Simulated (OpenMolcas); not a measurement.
# CH5FGeO (SMILES [CH3][GeH]([OH])[F]), step by step, part 3 of 3

OpenMolcas 26.06.

## (6) The energy along one coordinate at MC-PDFT[tPBE](2,2)/ANO-R1 (sfX2C, RICD fitting) (run 5)

step5.inp reads:

```
>>> COPY $CurrDir/step2.RasOrb $Project.RasOrb
>>> ForEach K in (1, 2, 3, 4, 5, 6, 7, 8, 9)

&GATEWAY
 Coord=$CurrDir/point$K.xyz
 Basis=ANO-R1
 Group=NoSym
 RICD

&SEWARD

&RASSCF
 FileOrb=$Project.RasOrb
 Spin=1
 Nactel=2 0 0
 Inactive=29
 Ras2=2
 OrbListing=Nothing
 OrbAppear=Compact

&MCPDFT
 KSDFT=T:PBE
>>> EndDo
```

Launch:

```
$ export MOLCAS_MEM=1860
$ pymolcas step5.inp > step5.log
```

The log of the run:

```text
--- Start Module: gateway ---

                                              &GATEWAY

                       available to each process: 1.9 GB of memory, 1 thread

++    Symmetry information:
      ---------------------

                    Character Table for C1

                             E
                    a        1  x, y, xy, Rz, z, xz, Ry, yz, Rx, I
--

++    Basis set information:
      ----------------------

      Basis set label: C.ANO-R...3S2P1D.

      Electronic valence basis set:
      ------------------
      Associated Effective Charge   6.000000 au
      Associated Actual Charge      6.000000 au
      Nuclear Model: Finite nucleus - Gaussian distribution
        Gaussian exponent, Xi/bohr**(-2):  6.80775E+08

      Shell  nPrim  nBasis  Cartesian Spherical Contaminant
         s      12       3        X
         p       7       2        X
         d       3       1                 X

      Basis set label: GE.ANO-R...5S4P3D1F.

      Electronic valence basis set:
      ------------------
      Associated Effective Charge  32.000000 au
      Associated Actual Charge     32.000000 au
      Nuclear Model: Finite nucleus - Gaussian distribution
        Gaussian exponent, Xi/bohr**(-2):  2.52356E+08

      Shell  nPrim  nBasis  Cartesian Spherical Contaminant
         s      20       5        X
         p      15       4        X
         d       9       3                 X
         f       6       1                 X

      Basis set label: O.ANO-R...3S2P1D.

      Electronic valence basis set:
      ------------------
      Associated Effective Charge   8.000000 au
      Associated Actual Charge      8.000000 au
      Nuclear Model: Finite nucleus - Gaussian distribution
        Gaussian exponent, Xi/bohr**(-2):  5.86314E+08

      Shell  nPrim  nBasis  Cartesian Spherical Contaminant
         s      13       3        X
         p       8       2        X
         d       4       1                 X

      Basis set label: F.ANO-R...3S2P1D.

      Electronic valence basis set:
      ------------------
      Associated Effective Charge   9.000000 au
      Associated Actual Charge      9.000000 au
      Nuclear Model: Finite nucleus - Gaussian distribution
        Gaussian exponent, Xi/bohr**(-2):  5.35469E+08

      Shell  nPrim  nBasis  Cartesian Spherical Contaminant
         s      13       3        X
         p       8       2        X
         d       4       1                 X

      Basis set label: H.ANO-R...2S1P.

      Electronic valence basis set:
      ------------------
      Associated Effective Charge   1.000000 au
      Associated Actual Charge      1.000000 au
      Nuclear Model: Finite nucleus - Gaussian distribution
        Gaussian exponent, Xi/bohr**(-2):  2.12482E+09

      Shell  nPrim  nBasis  Cartesian Spherical Contaminant
         s       7       2        X
         p       4       1        X
--

++    Molecular structure info:
      -------------------------

                    ************************************************
                    **** Cartesian Coordinates / bohr, angstrom ****
                    ************************************************

     Center  Label                x              y              z                     x              y              z
        1      C1              -1.111337       1.968703      -1.168397             -0.588094       1.041793      -0.618289
        2      GE2              0.319753      -1.093787       0.165183              0.169206      -0.578807       0.087411
        3      O3               2.552842      -0.199946       2.478208              1.350906      -0.105807       1.311411
[... 5 lines of this table left out ...]
        9      H9               3.396605      -1.605902       3.252995              1.797406      -0.849807       1.721411

                    ***************************************
                    *    InterNuclear Distances / bohr    *
                    ***************************************

               1 C1            2 GE2           3 O3            4 F4            5 H5            6 H6
    1 C1       0.000000
    2 GE2      3.633910        0.000000
    3 O3       5.605977        3.337023        0.000000
    4 F4       5.624864        3.296708        5.325358        0.000000
[... 4 lines of this table left out ...]
    9 H9       7.255898        4.389062        1.813545        5.759546        7.529602        7.786872

               7 H7            8 H8            9 H9
    7 H7       0.000000
    8 H8       6.173733        0.000000
    9 H9       8.892782        5.519364        0.000000

                    *******************************************
                    *    InterNuclear Distances / angstrom    *
                    *******************************************

               1 C1            2 GE2           3 O3            4 F4            5 H5            6 H6
    1 C1       0.000000
    2 GE2      1.922982        0.000000
    3 O3       2.966555        1.765877        0.000000
    4 F4       2.976550        1.744543        2.818058        0.000000
[... 4 lines of this table left out ...]
    9 H9       3.839656        2.322592        0.959687        3.047821        3.984494        4.120635

               7 H7            8 H8            9 H9
    7 H7       0.000000
    8 H8       3.266999        0.000000
    9 H9       4.705858        2.920721        0.000000

[... 147 lines left out ...]
      Convergence after 10 iterations
[... 12 lines left out ...]
      conf/sym  11     Coeff  Weight
[... 14 lines left out ...]
      RASSCF energy for state  1                  -2312.53098874
[... 42 lines left out ...]
      Dipole Moment (debye):
[... 117 lines left out ...]
      Wave function energy weight                0.00
[... 277 lines left out ...]
      Nuclear repulsion energy =  316.99090047
[... 90 lines left out ...]
      printout of CI-coefficients larger than  0.05 for root  1
[... 9 lines left out ...]
      *                                                    Final results                                                     *
[... 19 lines left out ...]
::    RASSCF root number  1 Total energy:  -2312.54248944
[... 91 lines left out ...]
      Spin density orbitals for root   1 are written to the SPDORB.1 file
[... 117 lines left out ...]
      Total MCPDFT energy for state   1                                 -2314.75280274
[... 295 lines left out ...]
      Convergence after 10 iterations
[... 12 lines left out ...]
      conf/sym  11     Coeff  Weight
[... 14 lines left out ...]
      RASSCF energy for state  1                  -2312.53822650
[... 42 lines left out ...]
      Dipole Moment (debye):
[... 117 lines left out ...]
      Wave function energy weight                0.00
[... 277 lines left out ...]
      Nuclear repulsion energy =  315.75132993
[... 90 lines left out ...]
      printout of CI-coefficients larger than  0.05 for root  1
[... 9 lines left out ...]
      *                                                    Final results                                                     *
[... 19 lines left out ...]
::    RASSCF root number  1 Total energy:  -2312.51781948
[... 91 lines left out ...]
      Spin density orbitals for root   1 are written to the SPDORB.1 file
[... 117 lines left out ...]
      Total MCPDFT energy for state   1                                 -2314.72638308
[... 295 lines left out ...]
      Convergence after 10 iterations
[... 12 lines left out ...]
      conf/sym  11     Coeff  Weight
[... 14 lines left out ...]
      RASSCF energy for state  1                  -2312.48297875
[... 42 lines left out ...]
      Dipole Moment (debye):
[... 117 lines left out ...]
      Wave function energy weight                0.00
[... 275 lines left out ...]
      Nuclear repulsion energy =  314.06653482
[... 90 lines left out ...]
      printout of CI-coefficients larger than  0.05 for root  1
[... 9 lines left out ...]
      *                                                    Final results                                                     *
[... 19 lines left out ...]
::    RASSCF root number  1 Total energy:  -2312.44327260
[... 91 lines left out ...]
      Spin density orbitals for root   1 are written to the SPDORB.1 file
[... 117 lines left out ...]
      Total MCPDFT energy for state   1                                 -2314.64520525
[... 293 lines left out ...]
      Convergence after 11 iterations
[... 12 lines left out ...]
      conf/sym  11     Coeff  Weight
[... 14 lines left out ...]
      RASSCF energy for state  1                  -2312.40947710
[... 42 lines left out ...]
      Dipole Moment (debye):
[... 117 lines left out ...]
      Wave function energy weight                0.00
[... 275 lines left out ...]
      Nuclear repulsion energy =  312.19308554
[... 90 lines left out ...]
      printout of CI-coefficients larger than  0.05 for root  1
[... 9 lines left out ...]
      *                                                    Final results                                                     *
[... 19 lines left out ...]
::    RASSCF root number  1 Total energy:  -2312.38648217
[... 91 lines left out ...]
      Spin density orbitals for root   1 are written to the SPDORB.1 file
[... 117 lines left out ...]
      Total MCPDFT energy for state   1                                 -2314.57554030
[... 293 lines left out ...]
      Convergence after  9 iterations
[... 12 lines left out ...]
      conf/sym  11     Coeff  Weight
[... 14 lines left out ...]
      RASSCF energy for state  1                  -2312.37653654
[... 42 lines left out ...]
      Dipole Moment (debye):
[... 31 lines left out ...]
++    Natural Bond Order analysis
      ---------------------------
      Based on LoProp computed density
      -------------------------------------------------------------------------------------
      Atom A       Atom B       Bond Order
      -------------------------------------------------------------------------------------
      NBO located      0.998 non-bonded electrons on atom C1
      NBO located      1.003 non-bonded electrons on atom GE2
      NBO located      0.997 non-bonded electrons on atom GE2
      NBO located      1.001 non-bonded electrons on atom GE2
      NBO located      0.998 non-bonded electrons on atom GE2
      NBO located      0.998 non-bonded electrons on atom GE2
      NBO located      0.998 non-bonded electrons on atom GE2
      NBO located      0.998 non-bonded electrons on atom GE2
      NBO located      0.999 non-bonded electrons on atom GE2
      NBO located      1.000 non-bonded electrons on atom GE2
      NBO located      1.000 non-bonded electrons on atom GE2
      NBO located      1.000 non-bonded electrons on atom GE2
      NBO located      1.000 non-bonded electrons on atom GE2
      NBO located      1.000 non-bonded electrons on atom GE2
      NBO located      1.000 non-bonded electrons on atom GE2
      NBO located      0.999 non-bonded electrons on atom O3
      NBO located      1.000 non-bonded electrons on atom F4
      The remaining   15.292 electrons are to be considered as diffuse
--

--

      Average orbitals are written to the RASORB file
      Natural orbitals for root   1 are written to the RASORB.1 file
      Spin density orbitals for root   1 are written to the SPDORB.1 file

--- Stop Module: rasscf /rc=_RC_ALL_IS_WELL_ ---
--- Module rasscf spent 5 seconds ---

--- Start Module: mcpdft ---

                                              &MCPDFT

                       available to each process: 1.9 GB of memory, 1 thread

 ###############################################################################
 ###    WARNING: Deprecation warning: KSDF should be replaced                ###
 ###    with FUNC keyword                                                    ###
 ###############################################################################

++    Wave function specifications:
      -----------------------------

      Number of closed shell electrons          58
      Number of electrons in active shells       2
      Max number of holes in RAS1 space          0
      Max nr of electrons in RAS3 space          0
      Number of inactive orbitals               29
      Number of active orbitals                  2
      Number of secondary orbitals              75
      Spin quantum number                      0.0
      State symmetry                             1
      Number of CSFs                             3
      Number of RASSCF root(s) available         1
--

++    Orbital specifications:
      -----------------------

      Symmetry species                           1
                                                 a
      Frozen orbitals                            0
      Inactive orbitals                         29
      Active orbitals                            2
      RAS1 orbitals                              0
      RAS2 orbitals                              2
      RAS3 orbitals                              0
      Secondary orbitals                        75
      Deleted orbitals                           0
      Number of basis functions                106
--

++    MCPDFT specifications:
      ----------------------

      Cholesky decomposition                     On
      Type of calculation                        MC-PDFT
      On-Top Functional                          T:PBE
      Exchange scaling factor                    1.00
      Correlation scaling factor                 1.00
      Wave function energy weight                0.00
--

      Numerical integration parameters
      --------------------------------
      Radial quadrature type:                         MHL
      Size of radial grid:                            75
      Lebedev angular grid:                           29
      Angular grid pruned with the crowding factor:  3.00E+00
                                 and fading factor:  6.00E+00
      Screening threshold for integral computation:   1.00E-11
      Radial quadrature accuracy:                     1.00E-25
      Maximum batch size:                             128
      AO values are stored on disk

++    DFT functional specifications:
      ------------------------------
      Using Libxc version: 6.2.2
      Please cite the following reference:
      S. Lehtola, C. Steigemann, M. J.T. Oliveira, and M. A.L. Marques.,  SoftwareX 7, 1–5 (2018) doi:10.1016/j.softx.2017.11.002

      * Perdew, Burke & Ernzerhof
        - J. P. Perdew, K. Burke, and M. Ernzerhof.,  Phys. Rev. Lett. 77, 3865 (1996) doi:10.1103/PhysRevLett.77.3865
        - J. P. Perdew, K. Burke, and M. Ernzerhof.,  Phys. Rev. Lett. 78, 1396 (1997) doi:10.1103/PhysRevLett.78.1396
      * Perdew, Burke & Ernzerhof
        - J. P. Perdew, K. Burke, and M. Ernzerhof.,  Phys. Rev. Lett. 77, 3865 (1996) doi:10.1103/PhysRevLett.77.3865
        - J. P. Perdew, K. Burke, and M. Ernzerhof.,  Phys. Rev. Lett. 78, 1396 (1997) doi:10.1103/PhysRevLett.78.1396
--
   File JOBOLD not found -- use JOBIPH.
      The MO-coefficients are taken from the file:
      JOBIPH
 Reference MC-SCF energies taken from JOBIPH

++    MC-PDFT RESULTS, STATE 0001
      ---------------------------

      MCSCF reference energy                                            -2312.37653654

      Integrated total density:                                                 60.000
      Integrated alpha density before functional transformation:                30.000
      Integrated  beta density before functional transformation:                30.000
      Integrated alpha density  after functional transformation:                30.959
      Integrated  beta density  after functional transformation:                29.041
      Integrated alpha tau     before functional transformation:                 0.000
      Integrated  beta tau     before functional transformation:                 0.000
      Integrated alpha tau      after functional transformation:                 0.000
      Integrated  beta tau      after functional transformation:                 0.000
      NOTE:
      Densities after transformation are intermediate quantities
      and should not be interpreted as real spin densities

      Exchange energy scaling factor                                          1.000000
      Correlation energy scaling factor                                       1.000000

      Integrated alpha exchange energy                                      -52.273573
      Integrated beta  exchange energy                                      -51.532940
      Integrated  correlation   energy                                       -2.445026

      Nuclear Repulsion energy                                            311.01753964
      CASSCF contribution energy                                        -2208.31103064
      On-top energy                                                      -106.25153906

      Total MCPDFT energy for state   1                                 -2314.56256970
--

::    MCPDFT root number  1 Total energy:  -2314.56256970

--- Stop Module: mcpdft /rc=_RC_ALL_IS_WELL_ ---
--- Module mcpdft spent 1 second ---

>>> END FOREACH

.##################.
.# Happy landing! #.
.##################.

    Timing: Wall=156.90 User=142.79 System=12.57
```

Run time: 2.6 min. Hardware: 1 thread of AMD EPYC 7R43 (Zen 3), shared host; peak memory 0.16 GiB.

The scan, from its lowest point:

```
H5–C1 (Å)  energy (kJ/mol)
    0.981             28.4
    1.090              0.0
    1.199             12.8
    1.363             69.4
    1.581            166.9
    1.853            282.5
    2.180            387.7
    2.616            465.4
    3.271            499.5
```

## (7) Summary of results

This closing draws on all 3 parts.

```
                                                   quantity           value
                             run 1, HF/ANO-R0: total energy  -2311.70273 Eh
                            run 1, HF/ANO-R0: dipole moment          0.89 D
                              run 1, HF/ANO-R0: HOMO energy       -11.77 eV
                              run 1, HF/ANO-R0: LUMO energy         4.50 eV
                            run 1, HF/ANO-R0: HOMO–LUMO gap        16.27 eV
                    run 2, CASSCF(2,2)/ANO-R1: total energy  -2312.54249 Eh
  run 2, CASSCF(2,2)/ANO-R1: dipole moment (CASSCF density)          2.17 D
       run 3, CASPT2(2,2)/ANO-R1: lowest energy of the scan  -2313.54047 Eh
    run 4, SC-NEVPT2(2,2)/ANO-R1: lowest energy of the scan  -2313.53775 Eh
run 5, MC-PDFT[tPBE](2,2)/ANO-R1: lowest energy of the scan  -2314.75280 Eh
```

Mulliken charges (run 1, HF/ANO-R0) run from -1.07 on C1 to +0.95 on Ge2.
